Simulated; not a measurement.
# CH₄BCl₃O: single points with varied inputs

Aim: run CH₄BCl₃O under a spread of inputs, and see what each costs and gives.

Program: an electronic-structure code, Gaussian basis. Level of theory: the settings change from run to run. These are calculated values, not measurements.

## 1. The molecule

The geometry comes from an earlier relaxation with PBE0-D4 in a triple-zeta def2 set; it is a stationary point, not always the lowest conformer.

SMILES `C[OH+][B-](Cl)(Cl)Cl`, 10 atoms, charge 0, spin multiplicity 1.

Atoms are counted from 1 here; the program's logs count them from 0.

Bond lengths: C1–O2 1.446 Å, C1–H7 1.088 Å, C1–H8 1.089 Å, C1–H9 1.086 Å, O2–B3 1.610 Å, O2–H10 0.968 Å, B3–Cl4 1.822 Å, B3–Cl5 1.816 Å, B3–Cl6 1.805 Å. Angles: O2–C1–H7 107.5°, O2–C1–H8 109.9°, O2–C1–H9 105.7°, H7–C1–H8 112.2°, H7–C1–H9 110.7°, H8–C1–H9 110.6°, C1–O2–B3 120.1°, C1–O2–H10 112.3°, B3–O2–H10 107.4°, O2–B3–Cl4 106.5°, O2–B3–Cl5 101.4°, O2–B3–Cl6 105.0°, Cl4–B3–Cl5 113.1°, Cl4–B3–Cl6 113.8°, Cl5–B3–Cl6 115.3°.

Geometry (Å):

```
atom     x (Å)     y (Å)     z (Å)
  C1   0.29903  -1.01516   0.84993
  O2   0.66876   0.08791  -0.00844
  B3  -0.46958   1.01178  -0.67285
 Cl4  -1.61834  -0.11621  -1.52567
 Cl5   0.51265   2.02691  -1.81416
 Cl6  -1.21458   1.90325   0.70840
  H7   1.21367  -1.41009   1.28693
  H8  -0.23994  -1.76715   0.27645
  H9  -0.34025  -0.58911   1.61786
 H10   1.27161  -0.18343  -0.71557
```

## 2. B2PLYP/def2-SVPD

Set apart from the defaults: finite nuclei.

in.yaml

```yaml
crystal:
  periodic: [false, false, false]
  atoms:
    - {symbol: C, position_ang: [0.299028, -1.015161, 0.849934]}
    - {symbol: O, position_ang: [0.668761, 0.087910, -0.008439]}
    - {symbol: B, position_ang: [-0.469584, 1.011780, -0.672845]}
    - {symbol: Cl, position_ang: [-1.618340, -0.116215, -1.525668]}
    - {symbol: Cl, position_ang: [0.512645, 2.026915, -1.814162]}
    - {symbol: Cl, position_ang: [-1.214582, 1.903255, 0.708405]}
    - {symbol: H, position_ang: [1.213667, -1.410092, 1.286931]}
    - {symbol: H, position_ang: [-0.239945, -1.767150, 0.276451]}
    - {symbol: H, position_ang: [-0.340254, -0.589110, 1.617860]}
    - {symbol: H, position_ang: [1.271605, -0.183433, -0.715566]}
basis:
  gaussian: {orbitals: def2-SVPD, nuclear_model: gaussian}
hamiltonian: {xc: {name: B2PLYP}}
```

Run with:

```console
dft run in.yaml --threads 4 --pin off --events-out ev --progress --plain --max-ram 10444MiB
```

Standard output:

```text
Functional definition: B2PLYP
  name "B2PLYP"
  cite "Grimme, J. Chem. Phys. 124, 034108 (2006) doi:10.1063/1.2148954"
  cite "Becke, Phys. Rev. A 38, 3098 (1988) doi:10.1103/PhysRevA.38.3098"
  cite "Lee, Yang & Parr, Phys. Rev. B 37, 785 (1988) doi:10.1103/PhysRevB.37.785"
  parameter a = 0.53
  parameter c = 0.27
  exchange = (1 - a)*b88_x + a*exact_x
  correlation = (1 - c)*lyp_c + c*(mp2_os + mp2_ss)
1673 factors; integrals over basis functions are off by at most 8.1e-4 eV
mean field evaluation 1: about -41357.5755 eV, gradient 3.0e1 eV
mean field evaluation 2: about -41357.7484 eV, gradient 3.1e1 eV
mean field evaluation 4: about -41359.7837 eV, gradient 4.0e0 eV
mean field evaluation 8: about -41359.8188 eV, gradient 8.6e-2 eV
mean field evaluation 16: about -41359.8189 eV, gradient 1.2e-5 eV
mean field -41359.81885563 eV, -1519.9453082523 hartree, gradient 3.4e-6 eV, S^2 0.000000; 0 other end points of the search recorded, 0 dependent functions left out
18 core orbitals not correlated: weight in the atoms' cores, before any rotation towards them, 1.000 or more for the frozen orbitals, at most 0.000 for the correlated occupied ones
reference -41359.81902714 eV, -1519.9453145553 hartree; 19, 19 occupied and 139, 139 virtual orbitals, 1673 factors
second order -29.57775635 eV of doubles, -0.00000000 eV of singles
Total energy: -41367.80502136 eV, -1520.2387944295 hartree
```

It took 3.6 s on 4 threads of Intel Xeon Platinum 8488C, shared host.

## 3. r2SCAN50/6-31G

Options: a point charge of 2.00 e beside it, D3(BJ) dispersion, high accuracy.

in.yaml, as its differences from that of step 2:

```diff
@@ -14,3 +14,5 @@
 basis:
-  gaussian: {orbitals: def2-SVPD, nuclear_model: gaussian}
-hamiltonian: {xc: {name: B2PLYP}}
+  gaussian: {orbitals: 6-31G, point_charges: [{charge: 2.00, position_ang: [5.132, 0.146, -0.633]}]}
+hamiltonian: {xc: {name: r2SCAN50}, dispersion: d3bj}
+accuracy: high
+output: {forces: true}
```

Same command.

Standard output:

```text
Warning: the engine holds no damping parameters fitted to this dispersion correction and functional, so the run takes those fitted to r2scan50 beside the three-body term, which d3bj leaves out (hamiltonian.dispersion, under Limitations)
Functional definition: r2SCAN50
  name "r2SCAN50"
  cite "Bursch, Neugebauer, Ehlert & Grimme, J. Chem. Phys. 156, 134105 (2022) doi:10.1063/5.0086040"
  cite "Furness, Kaplan, Ning, Perdew & Sun, J. Phys. Chem. Lett. 11, 8208 (2020) doi:10.1021/acs.jpclett.0c02405"
  cite "Furness, Kaplan, Ning, Perdew & Sun, J. Phys. Chem. Lett. 11, 9248 (2020) doi:10.1021/acs.jpclett.0c03077"
  parent r2scan
  parameter a = 0.5
  parameter k0 = 0.174
  parameter k1 = 0.065
  parameter a1 = 4.9479
  exchange = (1 - a)*r2scan_x(k0 = k0, k1 = k1, a1 = a1) + a*exact_x
  correlation = r2scan_c
1825 factors; integrals over basis functions are off by at most 3.7e-9 eV
mean field evaluation 1: about -41384.4941 eV, gradient 2.7e1 eV
mean field evaluation 2: about -41385.4161 eV, gradient 2.1e1 eV
mean field evaluation 4: about -41386.3533 eV, gradient 1.1e0 eV
mean field evaluation 8: about -41386.3477 eV, gradient 2.3e-2 eV
mean field evaluation 16: about -41386.3477 eV, gradient 4.9e-7 eV
mean field -41386.34770739 eV, -1520.9202255727 hartree, gradient 3.1e-8 eV, S^2 0.000000; 0 other end points of the search recorded, 0 dependent functions left out
the calculation of the forces begins
reference -41386.34770775 eV, -1520.9202255856 hartree; 37, 37 occupied and 37, 37 virtual orbitals, 1825 factors
Total energy: -41386.46206108 eV, -1520.9244279932 hartree
Atom 0 at     0.299028    -1.015161     0.849934 Å, force    -0.436027    -0.770772     0.908870 eV/Å
Atom 1 at     0.668761     0.087910    -0.008439 Å, force     0.856232    -0.134690    -0.858906 eV/Å
Atom 2 at    -0.469584     1.011780    -0.672845 Å, force    -1.057861     0.217818     0.405289 eV/Å
Atom 3 at    -1.618340    -0.116215    -1.525668 Å, force    -0.019884    -0.331871    -0.190282 eV/Å
Atom 4 at     0.512645     2.026915    -1.814162 Å, force     0.951234     0.336151    -0.499237 eV/Å
Atom 5 at    -1.214582     1.903255     0.708405 Å, force     0.022004     0.181846     0.337549 eV/Å
Atom 6 at     1.213667    -1.410092     1.286931 Å, force    -0.289808     0.067693    -0.005598 eV/Å
Atom 7 at    -0.239945    -1.767150     0.276451 Å, force     0.106338     0.220224     0.171329 eV/Å
Atom 8 at    -0.340254    -0.589110     1.617860 Å, force     0.147447    -0.161425    -0.171549 eV/Å
Atom 9 at     1.271605    -0.183433    -0.715566 Å, force    -0.495878     0.103184    -0.027922 eV/Å
Dipole moment:     0.364657    -1.095659     0.560600 e Å
```

Run time: 4.4 s. Hardware: 4 threads of Intel Xeon Platinum 8488C, shared host.

Largest force 1.269 eV/Å, dipole 6.17 D.

## 4. r2SCAN50/cc-pVDZ

This run has high accuracy.

in.yaml, as its differences from that of step 3:

```diff
@@ -14,4 +14,4 @@
 basis:
-  gaussian: {orbitals: 6-31G, point_charges: [{charge: 2.00, position_ang: [5.132, 0.146, -0.633]}]}
-hamiltonian: {xc: {name: r2SCAN50}, dispersion: d3bj}
+  gaussian: {orbitals: cc-pVDZ}
+hamiltonian: {xc: {name: r2SCAN50}}
 accuracy: high
```

The command is unchanged.

Standard output:

```text
Functional definition: r2SCAN50
  name "r2SCAN50"
  cite "Bursch, Neugebauer, Ehlert & Grimme, J. Chem. Phys. 156, 134105 (2022) doi:10.1063/5.0086040"
  cite "Furness, Kaplan, Ning, Perdew & Sun, J. Phys. Chem. Lett. 11, 8208 (2020) doi:10.1021/acs.jpclett.0c02405"
  cite "Furness, Kaplan, Ning, Perdew & Sun, J. Phys. Chem. Lett. 11, 9248 (2020) doi:10.1021/acs.jpclett.0c03077"
  parent r2scan
  parameter a = 0.5
  parameter k0 = 0.174
  parameter k1 = 0.065
  parameter a1 = 4.9479
  exchange = (1 - a)*r2scan_x(k0 = k0, k1 = k1, a1 = a1) + a*exact_x
  correlation = r2scan_c
2792 factors; integrals over basis functions are off by at most 3.5e-9 eV
mean field evaluation 1: about -41389.9384 eV, gradient 2.6e1 eV
mean field evaluation 2: about -41390.8422 eV, gradient 1.8e1 eV
mean field evaluation 4: about -41391.4929 eV, gradient 9.4e-1 eV
mean field evaluation 8: about -41392.0505 eV, gradient 3.8e-1 eV
mean field evaluation 16: about -41392.0509 eV, gradient 7.6e-5 eV
mean field -41392.05092261 eV, -1521.1298148660 hartree, gradient 1.4e-8 eV, S^2 0.000000; 0 other end points of the search recorded, 0 dependent functions left out
the calculation of the forces begins
reference -41392.05092300 eV, -1521.1298148804 hartree; 37, 37 occupied and 79, 79 virtual orbitals, 2792 factors
Total energy: -41392.05092300 eV, -1521.1298148804 hartree
Atom 0 at     0.299028    -1.015161     0.849934 Å, force     0.070178     0.170153    -0.146808 eV/Å
Atom 1 at     0.668761     0.087910    -0.008439 Å, force     0.006233    -0.350995    -0.118349 eV/Å
Atom 2 at    -0.469584     1.011780    -0.672845 Å, force     0.015201     0.058181    -0.028459 eV/Å
Atom 3 at    -1.618340    -0.116215    -1.525668 Å, force     0.079832     0.028055     0.058219 eV/Å
Atom 4 at     0.512645     2.026915    -1.814162 Å, force    -0.049946    -0.044411     0.059709 eV/Å
Atom 5 at    -1.214582     1.903255     0.708405 Å, force     0.050282    -0.053635    -0.048263 eV/Å
Atom 6 at     1.213667    -1.410092     1.286931 Å, force    -0.027131     0.045632    -0.026022 eV/Å
Atom 7 at    -0.239945    -1.767150     0.276451 Å, force     0.031689     0.048452    -0.005219 eV/Å
Atom 8 at    -0.340254    -0.589110     1.617860 Å, force     0.029934     0.014001    -0.027406 eV/Å
Atom 9 at     1.271605    -0.183433    -0.715566 Å, force    -0.206272     0.084568     0.282596 eV/Å
Dipole moment:     0.716319    -0.977283     0.471907 e Å
```

Run time: 8.5 s. Hardware: 4 threads of Intel Xeon Platinum 8488C, shared host; peak memory 0.73 GiB.

Largest force 0.370 eV/Å, dipole 6.25 D.

## 5. r2SCAN/def2-mTZVP

Options: atoms shaken by 0.08 Å, relativity set to none.

in.yaml

```yaml
crystal:
  periodic: [false, false, false]
  atoms:
    - {symbol: C, position_ang: [0.369377, -0.976970, 0.808218]}
    - {symbol: O, position_ang: [0.661778, 0.013940, 0.009069]}
    - {symbol: B, position_ang: [-0.361687, 1.063205, -0.701104]}
    - {symbol: Cl, position_ang: [-1.610241, -0.088637, -1.580743]}
    - {symbol: Cl, position_ang: [0.528598, 2.082004, -1.932076]}
    - {symbol: Cl, position_ang: [-1.294043, 1.693645, 0.766267]}
    - {symbol: H, position_ang: [1.113148, -1.561584, 1.448362]}
    - {symbol: H, position_ang: [-0.231794, -1.899724, 0.293329]}
    - {symbol: H, position_ang: [-0.394016, -0.495640, 1.678783]}
    - {symbol: H, position_ang: [1.321275, -0.128747, -0.685243]}
basis:
  gaussian: {orbitals: def2-mTZVP}
hamiltonian: {xc: {name: r2SCAN}, pseudopotentials: {relativity: none}}
output: {forces: true}
```

The command is unchanged.

Standard output:

```text
Functional definition: r2SCAN
  name "r2SCAN"
  cite "Furness, Kaplan, Ning, Perdew & Sun, J. Phys. Chem. Lett. 11, 8208 (2020) doi:10.1021/acs.jpclett.0c02405"
  cite "Furness, Kaplan, Ning, Perdew & Sun, J. Phys. Chem. Lett. 11, 9248 (2020) doi:10.1021/acs.jpclett.0c03077"
  parent r2scan
  parameter k0 = 0.174
  parameter k1 = 0.065
  parameter a1 = 4.9479
  exchange = r2scan_x(k0 = k0, k1 = k1, a1 = a1)
  correlation = r2scan_c
1373 factors; their error is unknown
mean field evaluation 1: about -41388.1922 eV, gradient 4.9e1 eV
mean field evaluation 2: about -41381.4354 eV, gradient 7.6e1 eV
mean field evaluation 4: about -41392.8002 eV, gradient 3.2e0 eV
mean field evaluation 8: about -41392.8229 eV, gradient 1.6e-1 eV
mean field evaluation 16: about -41392.7776 eV, gradient 3.7e-4 eV
mean field -41392.77759588 eV, -1521.1565196161 hartree, gradient 3.2e-5 eV, S^2 0.000000; 0 other end points of the search recorded, 0 dependent functions left out
the calculation of the forces begins
reference -41392.77760731 eV, -1521.1565200362 hartree; 37, 37 occupied and 103, 103 virtual orbitals, 1373 factors
Total energy: -41392.77760731 eV, -1521.1565200362 hartree
Atom 0 at     0.369377    -0.976970     0.808218 Å, force    -5.256049    -6.158313     5.728995 eV/Å
Atom 1 at     0.661778     0.013940     0.009069 Å, force     2.535938     4.243778    -3.353550 eV/Å
Atom 2 at    -0.361687     1.063205    -0.701104 Å, force    -2.372409    -0.935752     0.125276 eV/Å
Atom 3 at    -1.610241    -0.088637    -1.580743 Å, force     0.686129     0.280869    -0.069512 eV/Å
Atom 4 at     0.528598     2.082004    -1.932076 Å, force     0.026245    -0.402847     1.104371 eV/Å
Atom 5 at    -1.294043     1.693645     0.766267 Å, force     0.656429     0.806596    -0.430401 eV/Å
Atom 6 at     1.113148    -1.561584     1.448362 Å, force     0.228980     1.694146    -1.287833 eV/Å
Atom 7 at    -0.231794    -1.899724     0.293329 Å, force     1.073879     2.423555     0.796273 eV/Å
Atom 8 at    -0.394016    -0.495640     1.678783 Å, force     1.926436    -1.416316    -2.515676 eV/Å
Atom 9 at     1.321275    -0.128747    -0.685243 Å, force     0.494421    -0.535717    -0.097943 eV/Å
Dipole moment:     0.843779    -0.673421     0.394889 e Å
```

It took 2.2 s on 4 threads of Intel Xeon Platinum 8488C, shared host.

Largest force 9.918 eV/Å, dipole 5.52 D.

## 6. r2SCANh/def2-TZVP

Options: D3(BJ) with three-body dispersion, high accuracy.

in.yaml

```yaml
crystal:
  periodic: [false, false, false]
  atoms:
    - {symbol: C, position_ang: [0.299028, -1.015161, 0.849934]}
    - {symbol: O, position_ang: [0.668761, 0.087910, -0.008439]}
    - {symbol: B, position_ang: [-0.469584, 1.011780, -0.672845]}
    - {symbol: Cl, position_ang: [-1.618340, -0.116215, -1.525668]}
    - {symbol: Cl, position_ang: [0.512645, 2.026915, -1.814162]}
    - {symbol: Cl, position_ang: [-1.214582, 1.903255, 0.708405]}
    - {symbol: H, position_ang: [1.213667, -1.410092, 1.286931]}
    - {symbol: H, position_ang: [-0.239945, -1.767150, 0.276451]}
    - {symbol: H, position_ang: [-0.340254, -0.589110, 1.617860]}
    - {symbol: H, position_ang: [1.271605, -0.183433, -0.715566]}
basis:
  gaussian: {orbitals: def2-TZVP}
hamiltonian: {xc: {name: r2SCANh}, dispersion: d3bjatm}
accuracy: high
output: {forces: true}
```

Launched as before.

Standard output:

```text
Functional definition: r2SCANh
  name "r2SCANh"
  cite "Bursch, Neugebauer, Ehlert & Grimme, J. Chem. Phys. 156, 134105 (2022) doi:10.1063/5.0086040"
  cite "Furness, Kaplan, Ning, Perdew & Sun, J. Phys. Chem. Lett. 11, 8208 (2020) doi:10.1021/acs.jpclett.0c02405"
  cite "Furness, Kaplan, Ning, Perdew & Sun, J. Phys. Chem. Lett. 11, 9248 (2020) doi:10.1021/acs.jpclett.0c03077"
  parent r2scan
  parameter a = 0.1
  parameter k0 = 0.174
  parameter k1 = 0.065
  parameter a1 = 4.9479
  exchange = (1 - a)*r2scan_x(k0 = k0, k1 = k1, a1 = a1) + a*exact_x
  correlation = r2scan_c
4028 factors; integrals over basis functions are off by at most 2.4e-8 eV
mean field evaluation 1: about -41390.7042 eV, gradient 4.5e1 eV
mean field evaluation 2: about -41388.3240 eV, gradient 5.8e1 eV
mean field evaluation 4: about -41394.6983 eV, gradient 2.2e0 eV
mean field evaluation 8: about -41394.8009 eV, gradient 2.0e-1 eV
mean field evaluation 16: about -41394.8010 eV, gradient 9.8e-5 eV
mean field -41394.80095902 eV, -1521.2308768401 hartree, gradient 3.1e-8 eV, S^2 0.000000; 0 other end points of the search recorded, 0 dependent functions left out
the calculation of the forces begins
reference -41394.80095976 eV, -1521.2308768674 hartree; 37, 37 occupied and 191, 191 virtual orbitals, 4028 factors
Total energy: -41394.89299796 eV, -1521.2342592086 hartree
Atom 0 at     0.299028    -1.015161     0.849934 Å, force    -0.065390    -0.214753     0.169290 eV/Å
Atom 1 at     0.668761     0.087910    -0.008439 Å, force     0.091276     0.119866    -0.069662 eV/Å
Atom 2 at    -0.469584     1.011780    -0.672845 Å, force    -0.037019     0.032174    -0.010479 eV/Å
Atom 3 at    -1.618340    -0.116215    -1.525668 Å, force    -0.041057    -0.049877    -0.029559 eV/Å
Atom 4 at     0.512645     2.026915    -1.814162 Å, force     0.042451     0.040130    -0.040877 eV/Å
Atom 5 at    -1.214582     1.903255     0.708405 Å, force    -0.017831     0.026824     0.048215 eV/Å
Atom 6 at     1.213667    -1.410092     1.286931 Å, force    -0.054361     0.032811    -0.034412 eV/Å
Atom 7 at    -0.239945    -1.767150     0.276451 Å, force     0.036291     0.047104     0.027404 eV/Å
Atom 8 at    -0.340254    -0.589110     1.617860 Å, force     0.041284    -0.016602    -0.057426 eV/Å
Atom 9 at     1.271605    -0.183433    -0.715566 Å, force     0.004356    -0.017679    -0.002493 eV/Å
Dipole moment:     0.668762    -0.900797     0.440540 e Å
```

Wall time 18 s (4 threads of Intel Xeon Platinum 8488C, shared host); peak memory 1.7 GiB.

Largest force 0.281 eV/Å, dipole 5.79 D.

## 7. BLYP/def2-SVP

This run has atoms shaken by 0.15 Å, high accuracy.

in.yaml

```yaml
crystal:
  periodic: [false, false, false]
  atoms:
    - {symbol: C, position_ang: [0.305474, -1.026583, 0.754553]}
    - {symbol: O, position_ang: [0.747393, 0.000627, 0.226455]}
    - {symbol: B, position_ang: [-0.461845, 1.003130, -0.670911]}
    - {symbol: Cl, position_ang: [-1.727222, -0.070383, -1.550930]}
    - {symbol: Cl, position_ang: [0.584335, 1.982275, -1.830369]}
    - {symbol: Cl, position_ang: [-1.125199, 1.602341, 0.730082]}
    - {symbol: H, position_ang: [1.004826, -1.395986, 1.234930]}
    - {symbol: H, position_ang: [0.063377, -1.629737, 0.271306]}
    - {symbol: H, position_ang: [-0.515921, -0.764315, 1.628528]}
    - {symbol: H, position_ang: [1.385823, -0.286801, -0.783044]}
basis:
  gaussian: {orbitals: def2-SVP}
hamiltonian: {xc: {name: BLYP}}
accuracy: high
output: {forces: true}
```

Launched as before.

Standard output:

```text
Functional definition: BLYP
  name "BLYP"
  cite "Becke, Phys. Rev. A 38, 3098 (1988) doi:10.1103/PhysRevA.38.3098"
  cite "Lee, Yang & Parr, Phys. Rev. B 37, 785 (1988) doi:10.1103/PhysRevB.37.785"
  parameter beta = 0.0042
  parameter a = 0.04918
  parameter b = 0.132
  parameter c = 0.2533
  parameter d = 0.349
  exchange = b88_x(beta = beta)
  correlation = lyp_c(a = a, b = b, c = c, d = d)
2635 factors; integrals over basis functions are off by at most 8.8e-9 eV
mean field evaluation 1: about -41365.4067 eV, gradient 6.1e1 eV
mean field evaluation 2: about -41344.4371 eV, gradient 1.1e2 eV
mean field evaluation 4: about -41373.9168 eV, gradient 5.8e0 eV
mean field evaluation 8: about -41373.9712 eV, gradient 3.8e-1 eV
mean field evaluation 16: about -41373.9716 eV, gradient 3.8e-5 eV
mean field -41373.97156886 eV, -1520.4654108704 hartree, gradient 4.2e-8 eV, S^2 0.000000; 0 other end points of the search recorded, 0 dependent functions left out
the calculation of the forces begins
reference -41373.97162291 eV, -1520.4654128569 hartree; 37, 37 occupied and 79, 79 virtual orbitals, 2635 factors
Total energy: -41373.97162291 eV, -1520.4654128569 hartree
Atom 0 at     0.305474    -1.026583     0.754553 Å, force    -3.397401    11.649740    16.313925 eV/Å
Atom 1 at     0.747393     0.000627     0.226455 Å, force     5.578080     8.065073   -10.448269 eV/Å
Atom 2 at    -0.461845     1.003130    -0.670911 Å, force     0.534701    -1.299792    -2.458654 eV/Å
Atom 3 at    -1.727222    -0.070383    -1.550930 Å, force     0.741288    -0.206331    -0.169232 eV/Å
Atom 4 at     0.584335     1.982275    -1.830369 Å, force     0.054818    -0.268632     0.344508 eV/Å
Atom 5 at    -1.125199     1.602341     0.730082 Å, force    -1.959269     2.840478     3.297348 eV/Å
Atom 6 at     1.004826    -1.395986     1.234930 Å, force     7.383864    -4.335655     5.979852 eV/Å
Atom 7 at     0.063377    -1.629737     0.271306 Å, force    -8.379974   -17.255779   -14.495101 eV/Å
Atom 8 at    -0.515921    -0.764315     1.628528 Å, force     1.426646    -0.477798    -2.067157 eV/Å
Atom 9 at     1.385823    -0.286801    -0.783044 Å, force    -1.982752     1.288696     3.702779 eV/Å
Dipole moment:     0.571542    -0.624764     0.302347 e Å
```

It took 3.5 s on 4 threads of Intel Xeon Platinum 8488C, shared host.

Largest force 24.044 eV/Å, dipole 4.32 D.

[end of part 1 of 2]
